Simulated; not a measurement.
Program: an electronic-structure code.

Input file:

```yaml
accuracy: low
crystal:
  lattice:
    - [5.560937, -5.522759, 0.0]
    - [5.560937, 5.522759, 0.0]
    - [-4.90969, 0.0, 5.83648]
  atoms:
    - { symbol: Tl, position: [0.77340853, 0.3199954, 0.79228241] }
    - { symbol: Tl, position: [0.23015782, 0.67670411, 0.20695151] }
    - { symbol: Bi, position: [0.21725316, 0.79926294, 0.79624945] }
    - { symbol: Bi, position: [0.80578382, 0.23061385, 0.29200191] }
    - { symbol: W, position: [0.30900858, 0.28060025, 0.77951383] }
    - { symbol: W, position: [0.67360326, 0.6947777, 0.16803798] }
    - { symbol: W, position: [0.68442689, 0.70563353, 0.67570607] }
    - { symbol: W, position: [0.30636454, 0.30309384, 0.30136339] }
    - { symbol: O, position: [0.38046121, 0.27522309, 0.5817594] }
    - { symbol: O, position: [0.61161287, 0.68939476, 0.37828618] }
    - { symbol: O, position: [0.7310253, 0.66625709, 0.9142105] }
    - { symbol: O, position: [0.28720803, 0.34831599, 0.07923303] }
    - { symbol: O, position: [0.70727057, 0.96214405, 0.82169134] }
    - { symbol: O, position: [0.31645049, 0.04933573, 0.12752066] }
    - { symbol: O, position: [0.05293232, 0.27747136, 0.60703432] }
    - { symbol: O, position: [0.91766924, 0.66103388, 0.28565688] }
    - { symbol: O, position: [0.37440456, 0.5948327, 0.94357614] }
    - { symbol: O, position: [0.57028761, 0.40123076, 0.01934364] }
    - { symbol: O, position: [0.39067438, 0.59199146, 0.53015522] }
    - { symbol: O, position: [0.63010596, 0.36689329, 0.44526268] }
    - { symbol: O, position: [0.28212373, 0.02528265, 0.71227583] }
    - { symbol: O, position: [0.70179965, 0.94521642, 0.27419648] }
    - { symbol: O, position: [0.92979825, 0.73156183, 0.7566408] }
    - { symbol: O, position: [0.07532185, 0.24836496, 0.24635158] }
basis:
  ecutwfc: 420.0
kpoints:
  mp_grid: { grid: [1, 1, 2] }
hamiltonian:
  xc: lda
scf:
  occupations: { method: fermi_dirac, width: 0.05 }
  lower_state_search: "off"
  max_iter: 100
md:
  timestep: 1
  n_steps: 25
  ensemble: nvt_nose_hoover
  temperature: 910.0
  initial_velocities: zero
  seed: 723911
  nose_hoover: { tau: 100.0, chain_length: 1 }
  dt: 0.5
```

Command:

```bash
$ dft run input.yaml --threads 1 --pin off --max-ram 3072MiB --backend cpu --events-out ev --progress --plain --runs-dir out
```

Problem. What happens when this is run?

Solution. The input was rejected before any iteration.

```
Error: YAML parse error: error: line 50 column 3: unknown field `dt`, expected one of timestep, n_steps, ensemble, temperature, temperature_schedule, friction, pressure, stress_2d, fix_cell, beads, quantum_up_to, nose_hoover, initial_velocities, initial_site_velocities, seed, constraints, density_extrapolation, masses
  --> <input>:50:3
   |
48 |   seed: 723911
49 |   nose_hoover: { tau: 100.0, chain_length: 1 }
50 |   dt: 0.5
   |   ^ unknown field `dt`, expected one of timestep, n_steps, ensemble, temperature, temperature_schedule, friction, pressure, stress_2d, fix_cell, beads, quantum_up_to, nose_hoover, initial_velocities, initial_site_velocities, seed, constraints, density_extrapolation, masses
51 | checkpoint: { write: ck, compress: false, write_wavefunctions: fals…
```

Timing: the LDA dynamics run behind this (24 atoms in its input) lasted 0.02 s of wall time on one thread of Arm Neoverse V2. The host was shared, so the time is rough. The program was a development build.
